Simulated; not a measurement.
**YPt3: response to strain**

YPt3 is deformed so: equal xx and yy strain of -1 %. What stress and forces result, by LAPW, PAW and all-electron datasets made for the crystal?

Computed with an electronic-structure code (DFT PBEsol, scalar-relativistic, unless a step's input says otherwise).

**1. Starting point**

The structure is cubic, space group Pm-3m (No. 221). Conventional cell: a = 4.076 Å, b = 4.076 Å, c = 4.076 Å, α = 90.00°, β = 90.00°, γ = 90.00°. Around Y (site symmetry m-3m) lie 12 Pt at 2.88 Å. Pt (site symmetry 4/mmm) has 8 Pt at 2.88 Å and 4 Y at 2.88 Å in its first shell of neighbours.

Coordinates:

```
Y Pt
1.0
     4.07610    0.00000    0.00000
     0.00000    4.07610    0.00000
     0.00000    0.00000    4.07610
Y Pt
1 3
Direct
  0.00000 0.00000 0.00000
  0.00000 0.50000 0.50000
  0.50000 0.00000 0.50000
  0.50000 0.50000 0.00000
```

Atoms are numbered in the order of the input: Y1, Pt2, Pt3, Pt4.

**2. After the deformation**

Space group Pm-3m before, P4/mmm after.

**3. All-electron LAPW**

Contents of input.yaml:

```yaml
crystal:
  lattice:
    - [4.035339, 0.0, 0.0]
    - [0.0, 4.035339, 0.0]
    - [0.0, 0.0, 4.0761]
  atoms:
    - { symbol: "Y", position: [0.0, 0.0, 0.0] }
    - { symbol: Pt, position: [0.0, 0.5, 0.5] }
    - { symbol: Pt, position: [0.5, 0.0, 0.5] }
    - { symbol: Pt, position: [0.5, 0.5, 0.0] }
kpoints:
  mp_grid: { grid: [8, 8, 8] }
  band_path:
    path:
      - [0.0, 0.0, 0.0]
      - [0.0, 0.5, 0.0]
      - [0.5, 0.5, 0.0]
      - [0.0, 0.0, 0.0]
      - [0.0, 0.0, 0.5]
      - [0.0, 0.5, 0.5]
      - [0.5, 0.5, 0.5]
      - [0.0, 0.0, 0.5]
      - [0.0, 0.5, 0.0]
    npoints: 5
scf:
  occupations: { method: fermi_dirac, width: 0.08 }
hamiltonian:
  xc: pbesol
  pseudopotentials: { kind: all_electron, lapw: { basis_error: 0.0005 } }
output:
  forces: true
  stress: true
  eigenvalues: true
```

Launch:

```sh
> dft run input.yaml --threads 1 --pin off --max-ram 4096MiB --backend cpu --events-out ev --progress --plain --runs-dir out
```

Output, cut to the lines that bear on the results:

```text
LAPW: plane waves up to 8.443 Å⁻¹, error target 5.0e-4 eV per atom; small_component_spin mean_spin; Y in spheres of 1.427 Å, 29 of its electrons in bands, Dirac shells []; Pt in spheres of 1.427 Å, 42 of its electrons in bands, Dirac shells []
[...]
Pseudopotentials: kind: all_electron
Pseudopotential: Y, LAPW, valence charge 29, Koelling and Harmon's equation, gaussian nucleus
Pseudopotential: Pt, LAPW, valence charge 42, Koelling and Harmon's equation, gaussian nucleus
Functional definition: PBEsol
[...]
Crystal: 4 atoms, lattice volume = 66.375 Å³
Basis set: ecut = 271.6029555727523 eV, 691 PW (Γ), exchange–correlation at level 2
Bands: 93, of which v1, the nominal top of the filled ones, is band 78 counted from 1 (77 counted from 0)
Symmetry: 16 space group operations
Space group: P4/mmm (ITA 123), of the structure as read, at distance tolerance 4.0e-5 Å
k-points: 75 of 512
[...]
SCF iter   1: F=—  HF=-1594526.748083 eV  |F-HF|=—  |Δ(HF+E_count)|=         —  Δρ=4.78e-2  dr2=2.94e0  ethr=1.90e-3  ⟨swp⟩=2.0  Hψ=42174  notcnv=0
[...]
the basis was enlarged: its passes take 2.0 MiB over the memory plan, 1 of 1 planned eigensolver slots
[...]
SCF iter  11: F=-1594524.156583 eV  HF=-1594524.156583 eV  |F-HF|=4.05e-8  |Δ(HF+E_count)|=   3.26e-8  Δρ=8.57e-6  dr2=5.78e-8  ethr=1.60e-10  ⟨swp⟩=2.0  Hψ=20541  notcnv=0
[...]
NSCF: frozen V_eff on 41 k-points
SCF converged after 11 iterations
Free energy (F): -1594524.156583 eV
[...]
E sigma→0 (E₀):  -1594524.124267 eV
Entropy (-TS):   -0.064634 eV (-16.158 meV/atom)
Fermi energy:    24.679742 eV
[...]
--- Forces (eV/Å), atoms counted from 1 ---
  atom   1  Y     -0.00000000     0.00000000     0.00000000
  atom   2  Pt     0.00000000     0.00000000     0.00000000
  atom   3  Pt    -0.00000000     0.00000000     0.00000000
  atom   4  Pt     0.00000000     0.00000000     0.00000000
[...]
--- Stress (GPa, compression-positive) ---
        2.643893       0.000000       0.000000
        0.000000       2.643893       0.000000
        0.000000       0.000000       1.439108
  P = ⅓ Tr σ = 2.2423 GPa (22.423 kbar)
--- Band table (eV; the first three rows and the last of 75) ---
[...]
```

Wall time 3 min (1 thread of Arm Neoverse V2, shared host); peak memory 1.2 GiB.

In short: pressure 2.24 GPa; no gap.

**4. PAW on the default files**

Contents of input.yaml:

```yaml
crystal:
  lattice:
    - [4.035339, 0.0, 0.0]
    - [0.0, 4.035339, 0.0]
    - [0.0, 0.0, 4.0761]
  atoms:
    - { symbol: "Y", position: [0.0, 0.0, 0.0] }
    - { symbol: Pt, position: [0.0, 0.5, 0.5] }
    - { symbol: Pt, position: [0.5, 0.0, 0.5] }
    - { symbol: Pt, position: [0.5, 0.5, 0.0] }
kpoints:
  mp_grid: { grid: [8, 8, 8] }
scf:
  occupations: { method: fermi_dirac, width: 0.08 }
hamiltonian:
  xc: pbesol
  pseudopotentials: { kind: paw }
output:
  forces: true
  stress: true
  eigenvalues: true
  efg: { contact_densities: true }
```

Launch:

```sh
> dft run input.yaml --threads 1 --pin off --max-ram 4096MiB --backend cpu --events-out ev --progress --plain --runs-dir out
```

Output, cut to the lines that bear on the results:

```text
Y, Pt: output.efg is read without spin–orbit coupling, which moves field gradients at and beside such atoms by some per cent and up to a factor of two; PAW files take it under magnetization.noncollinear and magnetization.spin_orbit
[...]
Pseudopotentials: kind: paw
Pseudopotential: Y, paw, valence charge 11, recommended cutoff 420 eV (normal)
Pseudopotential: Pt, paw, valence charge 18, recommended cutoff 420 eV (normal)
[... 1 set-up line as earlier in the session ...]
[...]
Crystal: 4 atoms, lattice volume = 66.375 Å³
Basis set: ecut = 420 eV, 1325 PW (Γ), exchange–correlation on 54×54×60 points (8 copies of the dense FFT grid, shifted against one another)
Bands: 39, of which v1, the nominal top of the filled ones, is band 33 counted from 1 (32 counted from 0)
[... 2 set-up lines as earlier in the session ...]
k-points: 75 of 512
[...]
--- Stress (GPa, compression-positive) ---
        2.653027       0.000000       0.000000
        0.000000       2.653027       0.000000
        0.000000       0.000000       1.449149
  P = ⅓ Tr σ = 2.2517 GPa (22.517 kbar)
--- PAW observables at the nuclei: V_zz in 10²¹ V/m², potentials from the cell's mean, atoms counted from 1 ---
  atom   1  Y  V_zz =    -0.065295   η = 0.0000   by run symmetry: allowed
            electrostatic potential = -5730.183902 V   contact ρ = 443162.998913 e/Å³
  atom   2  Pt V_zz =    -7.161970   η = 0.0607   by run symmetry: allowed
            electrostatic potential = -16125.450289 V   contact ρ = 12069398.316985 e/Å³
  atom   3  Pt V_zz =    -7.161970   η = 0.0607   by run symmetry: allowed
            electrostatic potential = -16125.450289 V   contact ρ = 12069398.316985 e/Å³
  atom   4  Pt V_zz =    -7.971207   η = 0.0000   by run symmetry: allowed
            electrostatic potential = -16125.449782 V   contact ρ = 12069400.209657 e/Å³
--- Band table (eV; the first three rows and the last of 75) ---
[...]
```

It took 8.8 s on 1 thread of Arm Neoverse V2, shared host; peak memory 0.48 GiB.

In short: pressure 2.25 GPa; no gap; Vzz Y1 -0.07 (η = 0.00), Pt2 -7.16 (η = 0.06), Pt4 -7.97 (η = 0.00) (10²¹ V/m²).

**5. Datasets made for this crystal**

Changes to input.yaml since step 4:

```diff
@@ -16,3 +16,3 @@
   xc: pbesol
-  pseudopotentials: { kind: paw }
+  pseudopotentials: { kind: all_electron, datasets: crystal }
 output:
```

Launch:

```sh
> dft run input.yaml --threads 1 --pin off --max-ram 4096MiB --backend cpu --events-out ev --progress --plain --runs-dir out
```

Output, cut to the lines that bear on the results:

```text
[...]
band count auto-derived: 41 (N_el = 65.0; filled up to band 33; 39 by the electrons, moments and atoms)
Y, Pt: output.efg is read without spin–orbit coupling, which moves field gradients at and beside such atoms by some per cent and up to a factor of two; PAW files take it under magnetization.noncollinear and magnetization.spin_orbit
[...]
[... 1 set-up line as earlier in the session ...]
Pseudopotential: Y, paw, valence charge 11, recommended cutoff 260 eV (normal), Koelling and Harmon's equation, gaussian nucleus
Pseudopotential: Pt, paw, valence charge 18, recommended cutoff 260 eV (normal), Koelling and Harmon's equation, gaussian nucleus
[... 1 set-up line as earlier in the session ...]
[...]
Crystal: 4 atoms, lattice volume = 66.375 Å³
Basis set: ecut = 260 eV, 619 PW (Γ), exchange–correlation on 48×48×48 points (8 copies of the dense FFT grid, shifted against one another)
[...]
--- Stress (GPa, compression-positive) ---
        2.648022       0.000000       0.000000
        0.000000       2.648022       0.000000
        0.000000       0.000000       1.442836
  P = ⅓ Tr σ = 2.2463 GPa (22.463 kbar)
--- PAW observables at the nuclei: V_zz in 10²¹ V/m², potentials from the cell's mean, atoms counted from 1 ---
  atom   1  Y  V_zz =    -0.065141   η = 0.0000   by run symmetry: allowed
            electrostatic potential = -5728.205267 V   contact ρ = 443227.696913 e/Å³
  atom   2  Pt V_zz =    -7.191791   η = 0.0632   by run symmetry: allowed
            electrostatic potential = -16122.567739 V   contact ρ = 12062264.803145 e/Å³
  atom   3  Pt V_zz =    -7.191791   η = 0.0632   by run symmetry: allowed
            electrostatic potential = -16122.567739 V   contact ρ = 12062264.803153 e/Å³
  atom   4  Pt V_zz =    -8.016583   η = 0.0000   by run symmetry: allowed
            electrostatic potential = -16122.565001 V   contact ρ = 12062266.664355 e/Å³
--- Band table (eV; the first three rows and the last of 75) ---
[...]
```

Wall time 36 s (1 thread of Arm Neoverse V2, shared host); peak memory 0.94 GiB.

In short: pressure 2.25 GPa; no gap; Vzz Y1 -0.07 (η = 0.00), Pt2 -7.19 (η = 0.06), Pt4 -8.02 (η = 0.00) (10²¹ V/m²).

**6. Side by side**

Stress (GPa, compression positive):

```csv
method,xx,yy,zz,yz,xz,xy
LAPW,2.64,2.64,1.44,0.00,0.00,0.00
PAW,2.65,2.65,1.45,0.00,0.00,0.00
crystal datasets,2.65,2.65,1.44,0.00,0.00,0.00
```

```
          method  pressure (GPa)  Vzz Y1 (10²¹ V/m²)  Vzz Pt2 (10²¹ V/m²)  Vzz Pt4 (10²¹ V/m²)  SCF cycles, by the record's count
            LAPW            2.24                   –                    –                    –                                 11
             PAW            2.25               -0.07                -7.16                -7.97                                  6
crystal datasets            2.25               -0.07                -7.19                -8.02                                 13
```

**7. What came out**

| quantity | value |
| --- | --- |
| pressure | LAPW 2.24, PAW 2.25, crystal datasets 2.25 GPa |
| largest shear or deviatoric stress (LAPW) | 0.80 GPa |

What this shows: The largest part of the stress beyond the pressure is 0.80 GPa in size, in the zz component; the atoms are carried along and not relaxed. No run of the undeformed cell stands beside it, so pressure and stress hold what the given cell had before the change, as far as its symmetry allows. PAW: stress within 0.02 GPa of LAPW. Crystal datasets: stress within 0.01 GPa of LAPW. Spin-orbit coupling is left out, though the cell holds Pt; in elements this heavy it can shift bands and gaps by tenths of an eV.
